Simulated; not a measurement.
# Si: symmetry broken, then relaxed

This session takes Si and sets out to break the symmetry and see whether a relaxation comes back and disturb the structure and relax it again.

Method: DFT LDA, scalar-relativistic, plane waves, PAW.

1 further run of the same task is left out (set aside as unsound or not needed).

## (1) The structure to begin with

Symmetry: P6_3/mmc, No. 194, hexagonal system. Conventional cell: a = 3.802 Å, b = 3.802 Å, c = 6.289 Å, α = 90.00°, β = 90.00°, γ = 120.00°. Si (site symmetry 3m) is surrounded by 4 Si at 2.33 to 2.35 Å.

Coordinates:

```cif
data_structure
_symmetry_space_group_name_H-M 'P6_3/mmc'
_symmetry_Int_Tables_number 194
_cell_length_a 3.8020
_cell_length_b 3.8020
_cell_length_c 6.2891
_cell_angle_alpha 90.000
_cell_angle_beta 90.000
_cell_angle_gamma 120.000
_cell_volume 78.73
loop_
_atom_site_label
_atom_site_type_symbol
_atom_site_symmetry_multiplicity
_atom_site_Wyckoff_symbol
_atom_site_fract_x
_atom_site_fract_y
_atom_site_fract_z
_atom_site_occupancy
Si1 Si 4 f 0.33333 0.66667 0.06303 1
```

It goes back to an entry of the Materials Project, which need not be the stable form.

This cell was relaxed beforehand with the same method: volume 19.68 Å³/atom, gap on the mesh 0.27 eV.

## (2) Zero of the scan

The input, input.yaml:

```yaml
crystal:
  lattice:
    - [3.8019755277, 0.0, 0.0]
    - [-1.9009877639, 3.2926073916, 0.0]
    - [0.0, 0.0, 6.2891200588]
  atoms:
    - { symbol: Si, position: [0.3333333333, 0.6666666667, 0.0630332899] }
    - { symbol: Si, position: [0.6666666667, 0.3333333333, 0.5630332899] }
    - { symbol: Si, position: [0.3333333333, 0.6666666667, 0.4369667101] }
    - { symbol: Si, position: [0.6666666667, 0.3333333333, 0.9369667101] }
basis:
  ecutwfc: 420
kpoints:
  mp_grid: { grid: [12, 12, 6] }
hamiltonian:
  xc: lda
scf:
  occupations: { method: gaussian, width: 0.03 }
output:
  forces: true
  stress: true
  eigenvalues: true
  write_density: true
  write_potential: true
  elf: true
  volumetric_format: npy
```

Command:

```console
dft run input.yaml --threads 2 --pin off --max-ram 5120MiB --backend cpu --events-out ev --progress --plain --runs-dir out
```

Output (excerpt; [...] marks lines left out):

```text
Warning: RAYON_NUM_THREADS=2 ignored (pool sized by the plan → 2); use --threads N
[...]
Pseudopotentials: kind: paw
Pseudopotential: Si, paw, valence charge 4, recommended cutoff 420 eV (normal), Si.paw
Functional definition: SPW92
[...]
Crystal: 4 atoms, lattice volume = 78.730 Å³
Basis set: ecut = 420 eV, 1521 PW (Γ)
Bands: 12, of which v1, the nominal top of the filled ones, is band 8 counted from 1 (7 counted from 0)
Symmetry: 24 space group operations
Space group: P63/mmc (ITA 194), of the structure as read, at distance tolerance 4.3e-5 Å
k-points: 76 of 864
[...]
SCF iter   1: F=—  HF=-2434.555240 eV  |F-HF|=—  |Δ(HF+E_count)|=         —  Δρ=3.89e-3  dr2=7.20e-3  ethr=1.77e-3  ⟨swp⟩=6.3  Hψ=6699  notcnv=0
[...]
SCF converged after 6 iterations
Free energy (F): -2434.553931 eV
[...]
E sigma→0 (E₀):  -2434.553931 eV
Fermi energy:    6.628933 eV
[...]
--- Forces (eV/Å), atoms counted from 1 ---
  atom   1  Si    -0.00000000    -0.00000000     0.00070043
  atom   2  Si     0.00000000     0.00000000     0.00070043
  atom   3  Si    -0.00000000    -0.00000000    -0.00070043
  atom   4  Si     0.00000000     0.00000000    -0.00070043
[...]
--- Stress (GPa, compression-positive) ---
        0.003653       0.000000       0.000000
        0.000000       0.003653       0.000000
        0.000000       0.000000       0.021681
  P = ⅓ Tr σ = 0.0097 GPa (0.097 kbar)
--- Band table (eV; the first three rows and the last of 76) ---
  k-point 0: bands = ["-5.8663", "-3.5281", "-0.8607", "4.9504", "4.9504", "6.1272", "6.4938", "6.4938", "7.4805", "8.4488", "8.4488", "8.7935"]
[...]
```

It took 2.6 s on 2 threads of Arm Neoverse V2, shared host; peak memory 0.34 GiB.

Density in a lattice plane of the grid's cell (edges 3.80 and 6.29 Å, at 0.333 of the third edge), which holds Si.

Ten even steps from ' ' (0.04 e/Å³) to '@' (0.55 e/Å³):
```
==--::----++####--  ..==##**
--::....::--++**--..::==**++
::..    ..::==**##******++--
..        ..--++%%@@@@##==::
          ..::++%%@@@@##==::
..        ..--++%%@@@@##==::
::..    ..::==**##******++--
--::....::--++**--..::==**++
==--::----++####--  ..==##**
++==----==**##%%++----**%%##
====----==++******++++****++
----------------------------
::::::::::::................
............                
  ........                  
............                
::::::::::::................
----------------------------
====----==++******++++****++
++==----==**##%%++----**%%##
```
Columns run along the first of these edges and rows up along the second, over one cell in 14 and 20 even steps from the bottom left corner. Atoms in the plane (fractional): Si at (0.67, 0.56), Si at (0.67, 0.94).

ELF in the same plane.

Values, 12 rows by 8 columns:
```
0.69 0.44 0.51 0.73 0.51 0.31 0.24 0.65
0.36 0.14 0.18 0.46 0.68 0.76 0.74 0.62
0.22 0.05 0.07 0.38 0.82 0.95 0.93 0.70
0.36 0.14 0.18 0.46 0.68 0.76 0.74 0.62
0.69 0.44 0.51 0.73 0.51 0.31 0.24 0.65
0.82 0.61 0.68 0.85 0.75 0.26 0.36 0.83
0.69 0.52 0.57 0.72 0.69 0.49 0.55 0.71
0.36 0.40 0.39 0.34 0.26 0.21 0.22 0.28
0.22 0.40 0.36 0.17 0.06 0.04 0.04 0.08
0.36 0.40 0.39 0.34 0.26 0.21 0.22 0.28
0.69 0.52 0.57 0.72 0.69 0.49 0.55 0.71
0.82 0.61 0.68 0.85 0.75 0.26 0.36 0.83
```
Columns run along the first of these edges and rows up along the second, over one cell in 8 and 12 even steps from the bottom left corner. Atoms in the plane (fractional): Si at (0.67, 0.56), Si at (0.67, 0.94).

Both are smooth fields of the valence electrons: close to the nuclei they are not physical.

The highest ELF values outside the cores: 0.95 on the Si–Si line, 1.2 Å from Si.

The reference gives a free energy of -2434.5539 eV, pressure 0.01 GPa, largest force 0.001 eV/Å and gap on the mesh 0.27 eV.

## (3) Breaking the symmetry

All atoms moved at random, sigma 0.05 Å a component, cell strained at random, sigma 0.01. Displacements in the unstrained cell, with the mean shift removed:

```
atom  ux (Å)  uy (Å)  uz (Å)
 Si1  -0.003   0.059  -0.001
 Si2  -0.012   0.035  -0.023
 Si3   0.006  -0.087   0.030
 Si4   0.009  -0.007  -0.006
```

Strain (xx, yy, zz, yz, xz, xy; engineering shear): (-0.0057, 0.0125, -0.0093, -0.0225, 0.0330, 0.0059).

## (4) The disturbed cell, one point

The input, input.yaml:

```yaml
crystal:
  lattice:
    - [3.7803108686, 0.0111951733, 0.0626910166]
    - [-1.8804601299, 3.3281167705, -0.068429876]
    - [0.1037017011, -0.0708338447, 6.2307140559]
  atoms:
    - { symbol: Si, position: [0.3416399856, 0.6846154096, 0.0628913599] }
    - { symbol: Si, position: [0.6687516368, 0.3439801005, 0.5593327598] }
    - { symbol: Si, position: [0.3217235442, 0.6402141762, 0.4418002642] }
    - { symbol: Si, position: [0.6678848334, 0.3311903136, 0.9359756161] }
basis:
  ecutwfc: 420
kpoints:
  mp_grid: { grid: [12, 12, 6] }
hamiltonian:
  xc: lda
scf:
  occupations: { method: gaussian, width: 0.03 }
output:
  forces: true
  stress: true
  eigenvalues: true
```

Command:

```console
dft run input.yaml --threads 2 --pin off --max-ram 5120MiB --backend cpu --events-out ev --progress --plain --runs-dir out
```

Output (excerpt; [...] marks lines left out):

```text
Warning: RAYON_NUM_THREADS=2 ignored (pool sized by the plan → 2); use --threads N
[...]
[... 3 set-up lines as earlier in the session ...]
[...]
Crystal: 4 atoms, lattice volume = 78.490 Å³
Basis set: ecut = 420 eV, 1537 PW (Γ)
Bands: 12, of which v1, the nominal top of the filled ones, is band 8 counted from 1 (7 counted from 0)
Symmetry: 1 space group operations
[...]
  atom   3  Si    -0.09095818     1.52716131    -0.63509294
  atom   4  Si     0.11244883     0.58368349     0.05272676
[...]
--- Stress (GPa, compression-positive) ---
        3.009807      -0.523483      -1.606285
       -0.523483      -2.312698      -0.927843
       -1.606285      -0.927842       0.961249
  P = ⅓ Tr σ = 0.5528 GPa (5.528 kbar)
--- Band table (eV; the first three rows and the last of 436) ---
  k-point 0: bands = ["-5.8684", "-3.4799", "-0.7527", "4.7462", "4.9391", "6.0679", "6.4832", "6.8117", "7.3050", "8.2223", "8.5922", "8.9920"]
[...]
```

Run time: 19 s. Hardware: 2 threads of Arm Neoverse V2, shared host; peak memory 0.71 GiB.

## (5) Relaxing from there

Changes to input.yaml since step 4:

```diff
@@ -22 +22,6 @@
   eigenvalues: true
+relax:
+  adjacent_minimum: "off"
+  f_tol: 0.01
+  max_steps: 80
+  cell: { stress_tol: 0.1 }
```

Command:

```console
dft run input.yaml --threads 2 --pin off --max-ram 5120MiB --backend cpu --events-out ev --progress --plain --runs-dir out
```

Output:

```text
Warning: RAYON_NUM_THREADS=2 ignored (pool sized by the plan → 2); use --threads N
Engine: dft, aarch64-unknown-linux-gnu
[... 3 set-up lines as earlier in the session ...]
  exchange = slater_x
  correlation = pw_c
Crystal: 4 atoms, lattice volume = 78.490 Å³
Basis set: ecut = 420 eV, 1537 PW (Γ)
Bands: 12, of which v1, the nominal top of the filled ones, is band 8 counted from 1 (7 counted from 0)
[... 1 set-up line as earlier in the session ...]
Space group: P1 (ITA 1), of the structure as read, at distance tolerance 4.3e-5 Å
k-points: 436 of 864 (time reversal used)
Non-local potential: Si, projectors of the file, l = 0: 2, l = 1: 2, l = 2: 2
PAW form: soft (Blöchl's): semilocal exchange-correlation on the pseudo side does not see the compensation charge
PAW frozen core: Si, regenerated for the run's functional, and the local potential with it (the file was generated under x = pbe(κ = 0.804, μ = 0.2195149727645171), c = pbe(β = 0.06672455060314922))
PAW one-centre angular grid: Si, 110 points (default); XC on 64 Gauss nodes
Initial density: superposition of atomic densities (neutral atoms: chi_scale 0, normalization atom), corrected by the library's trained network
Initial wavefunctions: pseudopotential atomic-orbital guess
Functional: x = slater, c = lda
SCF iter   1: F=—  HF=-2434.401917 eV  |F-HF|=—  |Δ(HF+E_count)|=         —  Δρ=3.84e-3  dr2=7.17e-3  ethr=1.77e-3  ⟨swp⟩=6.5  Hψ=39275  notcnv=0
preconditioner: auto → none  [insulator: Δε(μ)=0.050 eV  Ē_g=7.862 eV  σ=0.030 eV  W_gap=0.75  n_scr=10 (ndim 8)  ℏωp=16.8 eV  f_vac=0.000  D(μ)=0.06/eV (n_scr^D=0)  ε∞_Penn≈5.5]
SCF iter   2: F=—  HF=-2434.400690 eV  |F-HF|=—  |Δ(HF+E_count)|=   1.23e-3  Δρ=1.78e-3  dr2=1.40e-3  ethr=4.48e-5  ⟨swp⟩=2.2  Hψ=11671  notcnv=0
SCF iter   3: F=—  HF=-2434.400494 eV  |F-HF|=—  |Δ(HF+E_count)|=   1.96e-4  Δρ=2.73e-4  dr2=2.42e-4  ethr=8.73e-6  ⟨swp⟩=2.7  Hψ=8555  notcnv=0
SCF iter   4: F=—  HF=-2434.400436 eV  |F-HF|=—  |Δ(HF+E_count)|=   5.77e-5  Δρ=1.09e-4  dr2=3.33e-5  ethr=1.51e-6  ⟨swp⟩=2.0  Hψ=7344  notcnv=0
SCF iter   5: F=—  HF=-2434.400431 eV  |F-HF|=—  |Δ(HF+E_count)|=   5.25e-6  Δρ=3.57e-5  dr2=3.35e-6  ethr=2.08e-7  ⟨swp⟩=2.0  Hψ=7266  notcnv=0
SCF iter   6: F=-2434.400430 eV  HF=-2434.400430 eV  |F-HF|=3.80e-8  |Δ(HF+E_count)|=   8.59e-7  Δρ=1.01e-5  dr2=8.79e-8  ethr=6.25e-10  ⟨swp⟩=4.6  Hψ=28085  notcnv=0
SCF 1 converged in 6 iterations: F = -2434.400430 eV  dr2 = 8.79e-8
relax step   1: F+E_penalty+E_count = -2434.40042989 eV  Δ(F+E_penalty+E_count) = +0.000e0 eV  max|allowed force component| = 1.527e0 eV/Å  Δτ_max = 0.0000 Å  P = +0.553 GPa  Ω = 78.490 Å³  (6 SCF iters, dr2 threshold 1.00e-7 eV, accepted)
Crystal: 4 atoms, lattice volume = 78.620 Å³
Basis set: ecut = 420 eV, 1541 PW (Γ)
Initial density: handed on by an earlier stage of this run
Initial wavefunctions: those handed on with the density
iter 1 solved again at ethr=8.69e-5 eV; its pass at ethr=3.10e-3 eV (dr2=1.39e-2 eV) is discarded
SCF iter   1: F=—  HF=-2434.540396 eV  |F-HF|=—  |Δ(HF+E_count)|=         —  Δρ=4.56e-3  dr2=1.45e-2  ethr=8.69e-5  ⟨swp⟩=1.4  Hψ=45846  notcnv=0
preconditioner: auto → none  [insulator: Δε(μ)=0.262 eV  Ē_g=7.873 eV  σ=0.030 eV  W_gap=1.00  n_scr=10 (ndim 8)  ℏωp=16.8 eV  f_vac=0.000  D(μ)=0.00/eV (n_scr^D=0)  ε∞_Penn≈5.5]
SCF iter   2: F=—  HF=-2434.536943 eV  |F-HF|=—  |Δ(HF+E_count)|=   3.45e-3  Δρ=2.01e-3  dr2=2.18e-3  ethr=8.69e-5  ⟨swp⟩=3.0  Hψ=9844  notcnv=0
SCF iter   3: F=—  HF=-2434.537001 eV  |F-HF|=—  |Δ(HF+E_count)|=   5.80e-5  Δρ=6.54e-4  dr2=1.38e-3  ethr=1.37e-5  ⟨swp⟩=2.0  Hψ=7269  notcnv=0
SCF iter   4: F=—  HF=-2434.536727 eV  |F-HF|=—  |Δ(HF+E_count)|=   2.74e-4  Δρ=2.73e-4  dr2=1.26e-4  ethr=8.60e-6  ⟨swp⟩=2.0  Hψ=7248  notcnv=0
SCF iter   5: F=—  HF=-2434.536707 eV  |F-HF|=—  |Δ(HF+E_count)|=   2.02e-5  Δρ=7.26e-5  dr2=6.29e-6  ethr=7.85e-7  ⟨swp⟩=2.1  Hψ=7207  notcnv=0
SCF iter   6: F=-2434.536706 eV  HF=-2434.536706 eV  |F-HF|=5.17e-9  |Δ(HF+E_count)|=   1.30e-6  Δρ=2.05e-5  dr2=2.03e-7  ethr=2.50e-9  ⟨swp⟩=4.4  Hψ=28494  notcnv=0
SCF 2 converged in 6 iterations: F = -2434.536706 eV  dr2 = 2.03e-7
relax step   2: F+E_penalty+E_count = -2434.53670564 eV  Δ(F+E_penalty+E_count) = -1.363e-1 eV  max|allowed force component| = 4.768e-1 eV/Å  Δτ_max = 0.0699 Å  P = +0.147 GPa  Ω = 78.620 Å³  energy of the carried Pulay correction = -3.703e-5 eV  (6 SCF iters, dr2 threshold 4.00e-7 eV, accepted)
Crystal: 4 atoms, lattice volume = 78.740 Å³
Basis set: ecut = 420 eV, 1521 PW (Γ)
iter 1 solved again at ethr=1.81e-5 eV; its pass at ethr=3.10e-3 eV (dr2=2.90e-3 eV) is discarded
SCF iter   1: F=—  HF=-2434.554585 eV  |F-HF|=—  |Δ(HF+E_count)|=         —  Δρ=1.88e-3  dr2=3.03e-3  ethr=1.81e-5  ⟨swp⟩=1.9  Hψ=43840  notcnv=0
preconditioner: auto → none  [insulator: Δε(μ)=0.242 eV  Ē_g=7.869 eV  σ=0.030 eV  W_gap=1.00  n_scr=10 (ndim 8)  ℏωp=16.7 eV  f_vac=0.000  D(μ)=0.00/eV (n_scr^D=0)  ε∞_Penn≈5.5]
SCF iter   2: F=—  HF=-2434.553573 eV  |F-HF|=—  |Δ(HF+E_count)|=   1.01e-3  Δρ=7.02e-4  dr2=3.41e-4  ethr=1.81e-5  ⟨swp⟩=2.7  Hψ=8611  notcnv=0
SCF iter   3: F=—  HF=-2434.553579 eV  |F-HF|=—  |Δ(HF+E_count)|=   6.59e-6  Δρ=3.20e-4  dr2=3.33e-4  ethr=2.13e-6  ⟨swp⟩=2.2  Hψ=7676  notcnv=0
SCF iter   4: F=—  HF=-2434.553509 eV  |F-HF|=—  |Δ(HF+E_count)|=   7.06e-5  Δρ=1.34e-4  dr2=1.11e-5  ethr=2.08e-6  ⟨swp⟩=2.0  Hψ=7249  notcnv=0
SCF iter   5: F=-2434.553508 eV  HF=-2434.553508 eV  |F-HF|=7.74e-8  |Δ(HF+E_count)|=   6.50e-7  Δρ=1.66e-5  dr2=2.10e-7  ethr=2.50e-9  ⟨swp⟩=4.7  Hψ=30583  notcnv=0
SCF 3 converged in 5 iterations: F = -2434.553508 eV  dr2 = 2.10e-7
relax step   3: F+E_penalty+E_count = -2434.55350795 eV  Δ(F+E_penalty+E_count) = -1.680e-2 eV  max|allowed force component| = 1.529e-2 eV/Å  Δτ_max = 0.0232 Å  P = -0.008 GPa  Ω = 78.740 Å³  energy of the carried Pulay correction = -7.120e-5 eV  (5 SCF iters, dr2 threshold 4.00e-7 eV, accepted)
Crystal: 4 atoms, lattice volume = 78.731 Å³
iter 1 solved again at ethr=5.77e-7 eV; its pass at ethr=3.10e-3 eV (dr2=9.22e-5 eV) is discarded
SCF iter   1: F=—  HF=-2434.553674 eV  |F-HF|=—  |Δ(HF+E_count)|=         —  Δρ=4.50e-4  dr2=1.08e-4  ethr=5.77e-7  ⟨swp⟩=2.6  Hψ=41637  notcnv=0
preconditioner: auto → none  [insulator: Δε(μ)=0.270 eV  Ē_g=7.870 eV  σ=0.030 eV  W_gap=1.00  n_scr=10 (ndim 8)  ℏωp=16.7 eV  f_vac=0.000  D(μ)=0.00/eV (n_scr^D=0)  ε∞_Penn≈5.5]
SCF iter   2: F=—  HF=-2434.553652 eV  |F-HF|=—  |Δ(HF+E_count)|=   2.10e-5  Δρ=2.00e-4  dr2=1.87e-5  ethr=5.77e-7  ⟨swp⟩=1.3  Hψ=6013  notcnv=0
SCF iter   3: F=—  HF=-2434.553648 eV  |F-HF|=—  |Δ(HF+E_count)|=   4.87e-6  Δρ=2.42e-5  dr2=1.36e-6  ethr=1.17e-7  ⟨swp⟩=1.8  Hψ=6991  notcnv=0
SCF iter   4: F=—  HF=-2434.553648 eV  |F-HF|=—  |Δ(HF+E_count)|=   6.88e-8  Δρ=1.49e-5  dr2=9.56e-7  ethr=8.51e-9  ⟨swp⟩=2.1  Hψ=7658  notcnv=0
SCF iter   5: F=—  HF=-2434.553647 eV  |F-HF|=—  |Δ(HF+E_count)|=   1.87e-7  Δρ=5.49e-6  dr2=1.10e-7  ethr=5.97e-9  ⟨swp⟩=2.1  Hψ=6771  notcnv=0
SCF iter   6: F=-2434.553647 eV  HF=-2434.553647 eV  |F-HF|=3.41e-9  |Δ(HF+E_count)|=   2.33e-8  Δρ=1.51e-6  dr2=4.42e-9  ethr=4.24e-10  ⟨swp⟩=4.1  Hψ=16684  notcnv=0
SCF 4 converged in 6 iterations: F = -2434.553647 eV  dr2 = 4.42e-9
relax step   4: F+E_penalty+E_count = -2434.55364733 eV  Δ(F+E_penalty+E_count) = -1.394e-4 eV  max|allowed force component| = 2.583e-3 eV/Å  Δτ_max = 0.0056 Å  P = +0.002 GPa  Ω = 78.731 Å³  energy of the carried Pulay correction = -6.856e-5 eV  (6 SCF iters, dr2 threshold 6.78e-8 eV, accepted)
Initial wavefunctions: pseudopotential atomic-orbital guess (no wavefunctions were taken with the density)
iter 1 solved again at ethr=5.86e-8 eV; its pass at ethr=3.10e-3 eV (dr2=9.37e-6 eV) is discarded
SCF iter   1: F=—  HF=-2434.553925 eV  |F-HF|=—  |Δ(HF+E_count)|=         —  Δρ=3.46e-5  dr2=8.05e-8  ethr=5.86e-8  ⟨swp⟩=3.0  Hψ=54336  notcnv=0
preconditioner: auto → none  [insulator: Δε(μ)=0.268 eV  Ē_g=7.870 eV  σ=0.030 eV  W_gap=1.00  n_scr=10 (ndim 8)  ℏωp=16.7 eV  f_vac=0.000  D(μ)=0.00/eV (n_scr^D=0)  ε∞_Penn≈5.5]
SCF iter   2: F=—  HF=-2434.553925 eV  |F-HF|=—  |Δ(HF+E_count)|=   3.83e-7  Δρ=1.74e-5  dr2=2.32e-8  ethr=5.03e-10  ⟨swp⟩=2.5  Hψ=7990  notcnv=0
SCF iter   3: F=—  HF=-2434.553926 eV  |F-HF|=—  |Δ(HF+E_count)|=   1.09e-7  Δρ=4.15e-6  dr2=5.33e-8  ethr=1.45e-10  ⟨swp⟩=2.2  Hψ=7740  notcnv=0  recentre
SCF iter   4: F=-2434.553926 eV  HF=-2434.553926 eV  |F-HF|=5.91e-12  |Δ(HF+E_count)|=   9.80e-9  Δρ=2.18e-7  dr2=2.16e-11  ethr=1.00e-12  ⟨swp⟩=4.1  Hψ=24241  notcnv=0
SCF 5 converged in 4 iterations: F = -2434.553926 eV  dr2 = 2.16e-11
relax step   5: F+E_penalty+E_count = -2434.55392551 eV  Δ(F+E_penalty+E_count) = -2.782e-4 eV  max|allowed force component| = 2.558e-3 eV/Å  Δτ_max = 0.0000 Å  P = +0.008 GPa  Ω = 78.731 Å³  stress off target by 2.78e-2 GPa  SCF on the basis re-selected at this cell (its energy is not comparable with the rows above)  (4 SCF iters)
basis re-selected at this cell: Δ(F+E_penalty+E_count) = -2.782e-4 eV, ΔP = +0.006 GPa vs the last step (what re-selecting the basis moved, of the pressure what is left beyond the Pulay correction that the steps carried, after the strain that the cell walked since its last selection, with what the two solves' SCF thresholds leave and, on support functions, any second-order correction that the steps lacked; it is no measure of the basis error at this ecutwfc). This SCF's stress stands 2.78e-2 GPa from its target on what of the cell is left free (relax.cell.stress_tol is 1.00e-1 GPa) and its largest allowed force component is 2.56e-3 eV/Å (relax.f_tol is 1.00e-2 eV/Å): within both
SCF converged after 4 iterations
Free energy (F): -2434.553926 eV
Harris-Foulkes:  -2434.553926 eV  (|F-HF|=5.91e-12)
Internal energy: -2434.553926 eV  (E = F + TS)
E sigma→0 (E₀):  -2434.553926 eV
Fermi energy:    6.629795 eV
--- Per-component energies (eV) ---
  E_band       = 17.709649
  E_kinetic    = 163.010716
  E_local      = -112.773831  (includes V_loc(G=0)·N_el)
  E_nonlocal   = 108.497888
  E_hartree    = 29.909430
  E_xc         = -219.745032
  E_vxc        = -189.184819  (∫ρ·V_xc dr)
  E_paw        = -1944.736311  (= ΣΔE_a)
  E_vpaw       = -11.659205  (= ΣTr[D̂ρ^β])
  E_aug_tail   = 0.000022  (compensation charges beyond the density's cutoff)
  E_ewald      = -459.054130
  E_core_change = 0.337323  (= ΣΔE_core)
  E_smearing   = -0.000000  (= −TS)
  E_closure    = -0.000000  (closes the sum)
  Σ components = -2434.553926   (vs F -2434.553926, Δ=0.00e0)
--- Forces (eV/Å), atoms counted from 1 ---
  atom   1  Si     0.00040447     0.00029554    -0.00122221
  atom   2  Si     0.00000151    -0.00050907    -0.00144953
  atom   3  Si     0.00039952     0.00255791     0.00114193
  atom   4  Si    -0.00080548    -0.00234436     0.00152984
  max |Σ_I F_I| component: 3.51e-8 eV/Å
--- Stress (GPa, compression-positive) ---
       -0.001822      -0.007434      -0.013008
       -0.007434       0.019029       0.007435
       -0.013008       0.007435       0.005402
  P = ⅓ Tr σ = 0.0075 GPa (0.075 kbar)
--- Band table (eV; the first three rows and the last of 436) ---
  k-point 0: bands = ["-5.8663", "-3.5288", "-0.8618", "4.9501", "4.9531", "6.1251", "6.4930", "6.4961", "7.4828", "8.4490", "8.4499", "8.7909"]
  k-point 1: bands = ["-5.7750", "-3.8635", "-0.3559", "5.0206", "5.0235", "5.2540", "6.3221", "6.3251", "7.5743", "8.6007", "8.6015", "9.1021"]
  k-point 2: bands = ["-5.5039", "-4.4855", "0.7745", "3.7278", "5.2268", "5.2298", "5.9467", "5.9497", "7.8434", "8.7797", "8.9624", "8.9633"]
  k-point 435: bands = ["-2.9188", "-2.9177", "-0.8768", "-0.8763", "3.9844", "3.9877", "4.0242", "4.0245", "7.2954", "7.2962", "8.0453", "8.0490"]
--- Relaxed structure (4 steps of the walk, 4 accepted, 1 SCFs on fresh bases) ---
  F+E_penalty+E_count = -2434.55392551 eV   max|allowed force component| = 2.558e-3 eV/Å   (the final SCF, on the basis selected at the relaxed cell)
  cell:  # Å, volume = 78.7309 Å³
    - [3.8021658683000394, 0.00023698923993392034, 0.0005313981198167284]
    - [-1.9008726173149515, 3.2919571859012, -0.0005355533018616826]
    - [0.0008649449503086853, -0.00048023972878984134, 6.289910552400795]
  atoms:
    - { symbol: Si, position: [0.33350654744938, 0.6669728376432204, 0.06305638405479876] }
    - { symbol: Si, position: [0.6664656018793368, 0.33305425759256674, 0.5630584381506336] }
    - { symbol: Si, position: [0.3330912281529187, 0.666283448811564, 0.43694427055458407] }
    - { symbol: Si, position: [0.6669366225183646, 0.3336894558526491, 0.9369409072399837] }
```

It took 2 min on 2 threads of Arm Neoverse V2, shared host; peak memory 0.78 GiB.

The steps of the relaxation:

```
step  energy from step 1 (eV/cell)  largest force component (eV/Å)  pressure (GPa)  volume (Å³)
   1                        0.0000                          1.5272            0.55        78.49
   2                       -0.1363                          0.4768            0.15        78.62
   3                       -0.1531                          0.0153           -0.01        78.74
   4                       -0.1532                          0.0026            0.00        78.73
   5                       -0.1535                          0.0026            0.01        78.73
```

Step 1 is the start. Step 5 repeats the geometry before it on a plane-wave basis chosen anew for that cell, so its energy need not be comparable with the rows above.

|  | before | after | change |
| --- | --- | --- | --- |
| a (Å) | 3.781 | 3.802 | +0.6 % |
| b (Å) | 3.823 | 3.801 | -0.6 % |
| c (Å) | 6.232 | 6.290 | +0.9 % |
| α (°) | 92.06 | 90.02 | -2.2 % |
| β (°) | 88.10 | 89.98 | +2.1 % |
| γ (°) | 119.31 | 120.00 | +0.6 % |
| volume (Å³/atom) | 19.62 | 19.68 | +0.3 % |
| shortest distance (Å) | 2.262 | 2.334 | +3.2 % |
| space group (0.01 Å) | P1 | P6_3/mmc | changed |

## (6) The disturbance

All atoms moved at random, sigma 0.05 Å a component, cell strained at random, sigma 0.01. Displacements in the unstrained cell, with the mean shift removed:

```
atom  ux (Å)  uy (Å)  uz (Å)
 Si1  -0.057  -0.058   0.023
 Si2   0.002  -0.005   0.014
 Si3   0.049   0.047  -0.029
 Si4   0.006   0.016  -0.008
```

Strain (xx, yy, zz, yz, xz, xy; engineering shear): (-0.0083, 0.0078, 0.0113, -0.0086, 0.0073, -0.0003).

(Part 1 of 2 ends here.)
